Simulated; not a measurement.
**TiGe+ (octet): the correlation ladder, def2-SVP**

Aim: climb from Hartree-Fock through coupled cluster and multireference methods for TiGe+ (octet) at one geometry and basis, and see what each rung misses.

Method: def2-SVP, core rule «outside noble gas», up to 23 orbitals frozen; program: unnamed code, Gaussian basis.

To be run: UHF; CCSD(T) on ROHF; CCSD(T) on UHF; CISD; CCSDT(Q) on ROHF; CCSDT(Q) on UHF; CCSDTQ on ROHF; CASSCF and MRCISD+Q, 7 electrons in 10 orbitals; CASSCF and NEVPT2, 7 electrons in 10 orbitals; Full CI.

8 further runs of the same task are left out: 6 for a known fault of the program, 1 that didn't finish, 1 set aside as unsound or not needed.

### 1 The geometry

The geometry is a PBE0/def2-TZVP stationary point (not a proven minimum) of the parent state, kept for this charge and spin. No spin-orbit coupling is included. The filled d shell of Ge may be among the frozen orbitals whatever the setting's name suggests; the logs give the count.

2 atoms, charge 1, spin multiplicity 8.

Atoms are counted from 1 here; the program's logs count them from 0.

Bond lengths: Ti1–Ge2 2.476 Å.

In the tables R marks a restricted open-shell determinant and U an unrestricted one; 'valence' is the active space of 7 electrons in 10 orbitals; energies count from the table's Hartree-Fock row.

### 2 UHF

in.yaml reads:

```yaml
crystal:
  periodic: [false, false, false]
  atoms:
    - {symbol: Ti, position_ang: [0.000000, 0.000000, 0.000000]}
    - {symbol: Ge, position_ang: [0.000000, 0.000000, 2.476000]}
basis:
  gaussian: {orbitals: def2-SVP}
total_charge: 1
magnetization: {spin_polarized: true, initial_magnetization: 7}
hamiltonian: {xc: hf}
output: {orbitals: {seedname: orbitals}}
```

Run with:

```console
> dft run in.yaml --threads 1 --pin off --events-out ev --progress --plain --max-ram 4096MiB --backend cpu
```

Log:

```text
Functional definition: HF
  name "HF"
  cite "Fock, Z. Phys. 61, 126 (1930) doi:10.1007/BF01340294"
  parent pbe
  exchange = exact_x
  correlation = 0
666 factors; integrals over basis functions are off by at most 3.4e-4 eV
mean field evaluation 1: about -79534.1735 eV, gradient 1.9e1 eV
mean field evaluation 2: about -79534.2366 eV, gradient 1.9e1 eV
mean field evaluation 4: about -79537.8712 eV, gradient 2.5e0 eV
mean field evaluation 8: about -79538.1907 eV, gradient 4.1e-1 eV
mean field evaluation 16: about -79538.2131 eV, gradient 2.5e-5 eV
mean field evaluation 32: about -79538.6502 eV, gradient 9.1e-6 eV
mean field evaluation 64: about -79538.5457 eV, gradient 2.7e-1 eV
mean field evaluation 96: about -79538.5562 eV, gradient 3.3e-1 eV
mean field evaluation 128: about -79538.1017 eV, gradient 3.7e0 eV
mean field evaluation 160: about -79538.6436 eV, gradient 2.0e-1 eV
mean field evaluation 192: about -79537.4797 eV, gradient 1.8e0 eV
mean field evaluation 224: about -79538.2456 eV, gradient 4.1e-1 eV
mean field evaluation 256: about -79536.1193 eV, gradient 1.1e1 eV
mean field evaluation 288: about -79538.4786 eV, gradient 5.9e-1 eV
mean field evaluation 320: about -79537.0928 eV, gradient 6.7e-1 eV
mean field evaluation 352: about -79538.1989 eV, gradient 4.9e-1 eV
mean field evaluation 384: about -79535.0119 eV, gradient 8.9e0 eV
mean field -79538.65021880 eV, -2922.9914823076 hartree, gradient 9.9e-6 eV, S^2 15.754405; 9 other end points of the search recorded, 0 dependent functions left out
reference -79538.65021880 eV, -2922.9914823076 hartree; 30, 23 occupied and 33, 40 virtual orbitals, 666 factors
Total energy: -79538.65021880 eV, -2922.9914823076 hartree
```

It took 8.5 s on 1 thread of AMD EPYC 7R13, shared host.

From the report: ⟨S²⟩ of the determinant 15.754 (pure octet: 15.75).

### 3 CCSD(T) on ROHF

Edit in.yaml of step 2 so:

```diff
@@ -8,4 +8,3 @@
 total_charge: 1
-magnetization: {spin_polarized: true, initial_magnetization: 7}
-hamiltonian: {xc: hf}
-output: {orbitals: {seedname: orbitals}}
+magnetization: {spin_polarized: false, initial_magnetization: 7}
+correlation: {method: ccsd_t, electrons: outside_noble_gas}
```

Same command.

Log (excerpt; [...] marks lines left out):

```text
Functional definition: HF
  name "HF"
  cite "Fock, Z. Phys. 61, 126 (1930) doi:10.1007/BF01340294"
  parent pbe
[...]
666 factors; integrals over basis functions are off by at most 3.4e-4 eV
[...]
mean field -79538.52330502 eV, -2922.9868183119 hartree, gradient 3.9e-6 eV, S^2 15.750000; 32 other end points of the search recorded, 0 dependent functions left out
[...]
determinant -79538.52330502 eV, -2922.9868183119 hartree, with singles and doubles -79539.83811284 eV, -2923.0351366082 hartree
determinant -79538.42861079 eV, -2922.9833383631 hartree, with singles and doubles -79539.76777355 eV, -2923.0325516870 hartree
determinant -79538.38770407 eV, -2922.9818350691 hartree, with singles and doubles -79539.73841371 eV, -2923.0314727329 hartree
determinant -79538.12166884 eV, -2922.9720584547 hartree, with singles and doubles -79539.34921459 eV, -2923.0171699289 hartree
[...]
determinant -79538.12166884 eV, -2922.9720584547 hartree, with singles and doubles -79539.34923143 eV, -2923.0171705477 hartree
determinant -79538.10001959 eV, -2922.9712628592 hartree, with singles and doubles -79539.59870470 eV, -2923.0263385214 hartree
determinant -79537.91644173 eV, -2922.9645164976 hartree, with singles and doubles -79539.44020667 eV, -2923.0205138262 hartree
determinant -79537.89012704 eV, -2922.9635494505 hartree, with singles and doubles -79539.45016032 eV, -2923.0208796161 hartree
[...]
23 core orbitals not correlated: weight in the atoms' cores, before any rotation towards them, 0.999 or more for the frozen orbitals, at most 0.001 for the correlated occupied ones
reference -79538.52330502 eV, -2922.9868183119 hartree; 7, 0 occupied and 33, 40 virtual orbitals, 666 factors
second order -0.96208603 eV of doubles, -0.00000562 eV of singles
cycle   1  -1.31879003 eV  change    6.5e-7 eV  update   1.8e-6
perturbative correction -0.01919987 eV, -0.0007055821 hartree
Total energy: -79539.86129491 eV, -2923.0359885337 hartree
```

Wall time 83 s (1 thread of AMD EPYC 7R13, shared host).

From the report: correlation -1.3380 eV; T1 0.015; largest double amplitude 0.04.

### 4 CCSD(T) on UHF

Edit in.yaml of step 3 so:

```diff
@@ -8,3 +8,3 @@
 total_charge: 1
-magnetization: {spin_polarized: false, initial_magnetization: 7}
+magnetization: {spin_polarized: true, initial_magnetization: 7}
 correlation: {method: ccsd_t, electrons: outside_noble_gas}
```

Launched as before.

Log (excerpt; [...] marks lines left out):

```text
Functional definition: HF
  name "HF"
  cite "Fock, Z. Phys. 61, 126 (1930) doi:10.1007/BF01340294"
  parent pbe
[...]
666 factors; integrals over basis functions are off by at most 3.4e-4 eV
[...]
mean field -79538.65021881 eV, -2922.9914823079 hartree, gradient 1.9e-6 eV, S^2 15.754405; 31 other end points of the search recorded, 0 dependent functions left out
determinant -79538.65021881 eV, -2922.9914823079 hartree, with singles and doubles -79539.95473774 eV, -2923.0394224942 hartree
determinant -79538.55536672 eV, -2922.9879965577 hartree, with singles and doubles -79539.88348389 eV, -2923.0368039636 hartree
determinant -79538.51174449 eV, -2922.9863934703 hartree, with singles and doubles -79539.84766130 eV, -2923.0354875075 hartree
determinant -79538.24842308 eV, -2922.9767165872 hartree, with singles and doubles -79539.46760272 eV, -2923.0215206124 hartree
[...]
determinant -79538.51174449 eV, -2922.9863934703 hartree, with singles and doubles -79539.87067391 eV, -2923.0363332053 hartree
determinant -79538.24842308 eV, -2922.9767165872 hartree, with singles and doubles -79539.46761764 eV, -2923.0215211609 hartree
determinant -79538.21311041 eV, -2922.9754188703 hartree, with singles and doubles -79539.68691591 eV, -2923.0295802235 hartree
determinant -79538.01495917 eV, -2922.9681369466 hartree, with singles and doubles -79539.52202378 eV, -2923.0235205497 hartree
23 core orbitals not correlated: weight in the atoms' cores, before any rotation towards them, 0.999 or more for the frozen orbitals, at most 0.001 for the correlated occupied ones
reference -79538.65021881 eV, -2922.9914823079 hartree; 7, 0 occupied and 33, 40 virtual orbitals, 666 factors
second order -0.95394011 eV of doubles, -0.00000000 eV of singles
cycle   1  -1.30755495 eV  change    9.6e-7 eV  update   2.7e-6
perturbative correction -0.01809327 eV, -0.0006649155 hartree
Total energy: -79539.97586704 eV, -2923.0401989816 hartree
```

It took 72 s on 1 thread of AMD EPYC 7R13, shared host.

From the report: ⟨S²⟩ of the determinant 15.754 (pure octet: 15.75); correlation -1.3256 eV; T1 0.016; largest double amplitude 0.04.

### 5 CISD

in.yaml reads:

```yaml
crystal:
  periodic: [false, false, false]
  atoms:
    - {symbol: Ti, position_ang: [0.000000, 0.000000, 0.000000]}
    - {symbol: Ge, position_ang: [0.000000, 0.000000, 2.476000]}
basis:
  gaussian: {orbitals: def2-SVP}
total_charge: 1
magnetization: {spin_polarized: false, initial_magnetization: 7}
correlation: {active_space: {ras: {orbitals: [0, 7, 33], electrons: 7, max_holes: 2, max_particles: 2}, fixed_orbitals: true}}
```

Same command.

Log (excerpt; [...] marks lines left out):

```text
Functional definition: HF
  name "HF"
  cite "Fock, Z. Phys. 61, 126 (1930) doi:10.1007/BF01340294"
  parent pbe
[...]
666 factors; integrals over basis functions are off by at most 3.4e-4 eV
[...]
mean field -79538.52330502 eV, -2922.9868183119 hartree, gradient 3.9e-6 eV, S^2 15.750000; 25 other end points of the search recorded, 0 dependent functions left out
reference -79538.52330502 eV, -2922.9868183119 hartree; 30, 23 occupied and 33, 40 virtual orbitals, 666 factors
state -79539.81202788 eV, -2923.0341780035 hartree
Total energy: -79539.81202788 eV, -2923.0341780035 hartree
```

Run time: 19 s. Hardware: 1 thread of AMD EPYC 7R13, shared host.

From the report: 5,686 determinants.

### 6 CCSDT(Q) on ROHF

Edit in.yaml of step 5 so:

```diff
@@ -9,2 +9,2 @@
 magnetization: {spin_polarized: false, initial_magnetization: 7}
-correlation: {active_space: {ras: {orbitals: [0, 7, 33], electrons: 7, max_holes: 2, max_particles: 2}, fixed_orbitals: true}}
+correlation: {method: ccsdt_q, electrons: outside_noble_gas}
```

The command is unchanged.

Log (excerpt; [...] marks lines left out):

```text
Functional definition: HF
  name "HF"
  cite "Fock, Z. Phys. 61, 126 (1930) doi:10.1007/BF01340294"
  parent pbe
[...]
1087 factors; integrals over basis functions are off by at most 2.3e-7 eV
[...]
mean field -79538.52337445 eV, -2922.9868208634 hartree, gradient 3.2e-6 eV, S^2 15.750000; 35 other end points of the search recorded, 0 dependent functions left out
[...]
determinant -79538.52337445 eV, -2922.9868208634 hartree, with singles and doubles -79539.83817615 eV, -2923.0351389347 hartree
determinant -79538.42867997 eV, -2922.9833409054 hartree, with singles and doubles -79539.76783711 eV, -2923.0325540226 hartree
determinant -79538.38777640 eV, -2922.9818377273 hartree, with singles and doubles -79539.73848280 eV, -2923.0314752717 hartree
determinant -79538.12174016 eV, -2922.9720610757 hartree, with singles and doubles -79539.34927737 eV, -2923.0171722360 hartree
[...]
determinant -79538.10009328 eV, -2922.9712655675 hartree, with singles and doubles -79539.59877003 eV, -2923.0263409221 hartree
determinant -79537.91651364 eV, -2922.9645191400 hartree, with singles and doubles -79539.44026750 eV, -2923.0205160615 hartree
determinant -79537.89019786 eV, -2922.9635520532 hartree, with singles and doubles -79539.45022366 eV, -2923.0208819436 hartree
23 core orbitals not correlated: weight in the atoms' cores, before any rotation towards them, 0.999 or more for the frozen orbitals, at most 0.001 for the correlated occupied ones
reference -79538.52337445 eV, -2922.9868208634 hartree; 7, 0 occupied and 33, 40 virtual orbitals, 1087 factors
second order -0.96207734 eV of doubles, -0.00000562 eV of singles
cycle   1  -1.19541298 eV  change   -2.3e-1 eV  update   4.5e-2
[...]
cycle  57  -1.35923353 eV  change    4.1e-7 eV  update   1.9e-7
perturbative correction -0.00125076 eV, -0.0000459645 hartree
Total energy: -79539.88385873 eV, -2923.0368177387 hartree
```

Run time: 1.9 min. Hardware: 1 thread of AMD EPYC 7R13, shared host; peak memory 0.25 GiB.

From the report: correlation -1.3605 eV; T1 0.017; largest double amplitude 0.19.

### 7 CCSDT(Q) on UHF

Edit in.yaml of step 6 so:

```diff
@@ -8,3 +8,3 @@
 total_charge: 1
-magnetization: {spin_polarized: false, initial_magnetization: 7}
+magnetization: {spin_polarized: true, initial_magnetization: 7}
 correlation: {method: ccsdt_q, electrons: outside_noble_gas}
```

The command is unchanged.

Log (excerpt; [...] marks lines left out):

```text
Functional definition: HF
  name "HF"
  cite "Fock, Z. Phys. 61, 126 (1930) doi:10.1007/BF01340294"
  parent pbe
[...]
1087 factors; integrals over basis functions are off by at most 2.3e-7 eV
[...]
mean field -79538.65028976 eV, -2922.9914849152 hartree, gradient 4.2e-6 eV, S^2 15.754405; 35 other end points of the search recorded, 0 dependent functions left out
determinant -79538.65028976 eV, -2922.9914849152 hartree, with singles and doubles -79539.95480248 eV, -2923.0394248732 hartree
determinant -79538.55543748 eV, -2922.9879991582 hartree, with singles and doubles -79539.88354844 eV, -2923.0368063357 hartree
determinant -79538.51181698 eV, -2922.9863961344 hartree, with singles and doubles -79539.84772538 eV, -2923.0354898625 hartree
determinant -79538.24849654 eV, -2922.9767192865 hartree, with singles and doubles -79539.46766768 eV, -2923.0215229997 hartree
[...]
determinant -79538.24849654 eV, -2922.9767192865 hartree, with singles and doubles -79539.46768272 eV, -2923.0215235525 hartree
determinant -79538.21318534 eV, -2922.9754216239 hartree, with singles and doubles -79539.68698248 eV, -2923.0295826699 hartree
determinant -79538.01503188 eV, -2922.9681396188 hartree, with singles and doubles -79539.52209573 eV, -2923.0235231937 hartree
23 core orbitals not correlated: weight in the atoms' cores, before any rotation towards them, 0.999 or more for the frozen orbitals, at most 0.001 for the correlated occupied ones
reference -79538.65028976 eV, -2922.9914849152 hartree; 7, 0 occupied and 33, 40 virtual orbitals, 1087 factors
second order -0.95393137 eV of doubles, -0.00000000 eV of singles
cycle   1  -1.18588031 eV  change   -2.3e-1 eV  update   4.5e-2
[...]
cycle  44  -1.33687863 eV  change    2.0e-7 eV  update   8.2e-7
perturbative correction -0.00058165 eV, -0.0000213753 hartree
Total energy: -79539.98775004 eV, -2923.0406356738 hartree
```

Wall time 2.1 min (1 thread of AMD EPYC 7R13, shared host); peak memory 0.26 GiB.

From the report: ⟨S²⟩ of the determinant 15.754 (pure octet: 15.75); correlation -1.3375 eV; T1 0.017; largest double amplitude 0.08.

### 8 CCSDTQ on ROHF

Edit in.yaml of step 7 so:

```diff
@@ -8,3 +8,3 @@
 total_charge: 1
-magnetization: {spin_polarized: true, initial_magnetization: 7}
-correlation: {method: ccsdt_q, electrons: outside_noble_gas}
+magnetization: {spin_polarized: false, initial_magnetization: 7}
+correlation: {method: ccsdtq, electrons: outside_noble_gas}
```

Run with:

```console
> dft run in.yaml --threads 2 --pin off --events-out ev --progress --plain --max-ram 24576MiB --backend cuda --devices 0, --max-vram 18GiB
```

Log (excerpt; [...] marks lines left out):

```text
Functional definition: HF
  name "HF"
  cite "Fock, Z. Phys. 61, 126 (1930) doi:10.1007/BF01340294"
  parent pbe
[...]
1087 factors; integrals over basis functions are off by at most 2.3e-7 eV
[...]
mean field -79538.52337445 eV, -2922.9868208634 hartree, gradient 3.2e-6 eV, S^2 15.750000; 34 other end points of the search recorded, 0 dependent functions left out
[...]
determinant -79538.52337445 eV, -2922.9868208634 hartree, with singles and doubles -79539.83817520 eV, -2923.0351388997 hartree
determinant -79538.42867997 eV, -2922.9833409054 hartree, with singles and doubles -79539.76783568 eV, -2923.0325539701 hartree
determinant -79538.38777500 eV, -2922.9818376756 hartree, with singles and doubles -79539.73847494 eV, -2923.0314749828 hartree
determinant -79538.12174016 eV, -2922.9720610757 hartree, with singles and doubles -79539.34927652 eV, -2923.0171722046 hartree
[...]
determinant -79538.12174016 eV, -2922.9720610757 hartree, with singles and doubles -79539.34929336 eV, -2923.0171728238 hartree
determinant -79538.10009328 eV, -2922.9712655675 hartree, with singles and doubles -79539.59876543 eV, -2923.0263407532 hartree
determinant -79537.91651364 eV, -2922.9645191400 hartree, with singles and doubles -79539.44025386 eV, -2923.0205155605 hartree
determinant -79537.89019788 eV, -2922.9635520537 hartree, with singles and doubles -79539.45021590 eV, -2923.0208816584 hartree
23 core orbitals not correlated: weight in the atoms' cores, before any rotation towards them, 0.999 or more for the frozen orbitals, at most 0.001 for the correlated occupied ones
reference -79538.52337445 eV, -2922.9868208634 hartree; 7, 0 occupied and 33, 40 virtual orbitals, 1087 factors
second order -0.96207734 eV of doubles, -0.00000562 eV of singles
cycle   1  -1.19541323 eV  change   -2.3e-1 eV  update   4.5e-2
[...]
cycle  57  -1.36131858 eV  change    4.1e-8 eV  update   2.7e-7
Total energy: -79539.88469303 eV, -2923.0368483985 hartree
```

It took 3 min on 1 × H100 (card shared with other runs) with 2 threads of AMD EPYC 7R13, shared host; peak host memory 0.82 GiB.

From the report: correlation -1.3613 eV; T1 0.018; largest double amplitude 0.20.

### 9 CASSCF and MRCISD+Q, 7 electrons in 10 orbitals

Edit in.yaml of step 8 so:

```diff
@@ -9,2 +9,2 @@
 magnetization: {spin_polarized: false, initial_magnetization: 7}
-correlation: {method: ccsdtq, electrons: outside_noble_gas}
+correlation: {method: fic_mrcisd_q, electrons: outside_noble_gas, active_space: {window: {electrons: 7, orbitals: 10}, shells: [{species: Ge, l: s, shell: 4}, {species: Ge, l: p, shell: 4}, {species: Ti, l: s, shell: 4}, {species: Ti, l: d, shell: 3}]}}
```

Run with:

```console
> dft run in.yaml --threads 1 --pin off --events-out ev --progress --plain --max-ram 4096MiB --backend cpu
```

Log (excerpt; [...] marks lines left out):

```text
Functional definition: HF
  name "HF"
  cite "Fock, Z. Phys. 61, 126 (1930) doi:10.1007/BF01340294"
  parent pbe
[...]
1087 factors; integrals over basis functions are off by at most 2.3e-7 eV
[...]
mean field -79538.52337445 eV, -2922.9868208634 hartree, gradient 3.2e-6 eV, S^2 15.750000; 25 other end points of the search recorded, 0 dependent functions left out
reference -79538.52337445 eV, -2922.9868208634 hartree; 30, 23 occupied and 33, 40 virtual orbitals, 1087 factors
state -79538.59591633 eV, -2922.9894867283 hartree
contracted CI cycle   1: correlation 0.00000000 eV, 0.0000000000 hartree, residual 7.26e0 eV
contracted CI cycle   2: correlation -1.19985822 eV, -0.0440939763 hartree, residual 1.25e0 eV
contracted CI cycle   3: correlation -1.23999773 eV, -0.0455690761 hartree, residual 3.14e-1 eV
contracted CI cycle   4: correlation -1.24242771 eV, -0.0456583761 hartree, residual 1.00e-1 eV
contracted CI cycle   5: correlation -1.24276342 eV, -0.0456707134 hartree, residual 4.08e-2 eV
contracted CI cycle   6: correlation -1.24282804 eV, -0.0456730880 hartree, residual 1.73e-2 eV
contracted CI cycle   7: correlation -1.24283884 eV, -0.0456734850 hartree, residual 7.71e-3 eV
contracted CI cycle   8: correlation -1.24284062 eV, -0.0456735502 hartree, residual 2.47e-3 eV
contracted CI cycle   9: correlation -1.24284080 eV, -0.0456735568 hartree, residual 8.14e-4 eV
state -79538.59591633 eV, -2922.9894867283 hartree; corrected -79539.88455173 eV, -2923.0368432061 hartree
Total energy: -79539.88455173 eV, -2923.0368432061 hartree
Checks for a lower state left out: starts, orbital_swaps
```

Run time: 30 s. Hardware: 1 thread of AMD EPYC 7R13, shared host; peak memory 0.54 GiB.

From the report: 64 determinants; active occupations 1.00, 1.00, 1.00, 1.00, 1.00, 0.56, 0.56, 0.44, 0.44, 0.00.

### 10 CASSCF and NEVPT2, 7 electrons in 10 orbitals

in.yaml reads:

```yaml
crystal:
  periodic: [false, false, false]
  atoms:
    - {symbol: Ti, position_ang: [0.000000, 0.000000, 0.000000]}
    - {symbol: Ge, position_ang: [0.000000, 0.000000, 2.476000]}
basis:
  gaussian: {orbitals: def2-SVP}
total_charge: 1
magnetization: {spin_polarized: false, initial_magnetization: 7}
correlation: {method: sc_nevpt2, electrons: outside_noble_gas, active_space: {window: {electrons: 7, orbitals: 10}, shells: [{species: Ge, l: s, shell: 4}, {species: Ge, l: p, shell: 4}, {species: Ti, l: s, shell: 4}, {species: Ti, l: d, shell: 3}]}}
```

Same command.

Log (excerpt; [...] marks lines left out):

```text
Functional definition: HF
  name "HF"
  cite "Fock, Z. Phys. 61, 126 (1930) doi:10.1007/BF01340294"
  parent pbe
[...]
1087 factors; integrals over basis functions are off by at most 2.3e-7 eV
[...]
mean field -79538.52337445 eV, -2922.9868208634 hartree, gradient 3.2e-6 eV, S^2 15.750000; 25 other end points of the search recorded, 0 dependent functions left out
reference -79538.52337445 eV, -2922.9868208634 hartree; 30, 23 occupied and 33, 40 virtual orbitals, 1087 factors
state -79538.59591633 eV, -2922.9894867283 hartree
state -79538.59591633 eV, -2922.9894867283 hartree; corrected -79539.42441238 eV, -2923.0199333966 hartree
Total energy: -79539.42441238 eV, -2923.0199333966 hartree
Checks for a lower state left out: starts, orbital_swaps
```

Run time: 28 s. Hardware: 1 thread of AMD EPYC 7R13, shared host; peak memory 0.27 GiB.

From the report: 64 determinants; active occupations 1.00, 1.00, 1.00, 1.00, 1.00, 0.56, 0.56, 0.44, 0.44, 0.00.

(Part 1 of 2 ends here.)
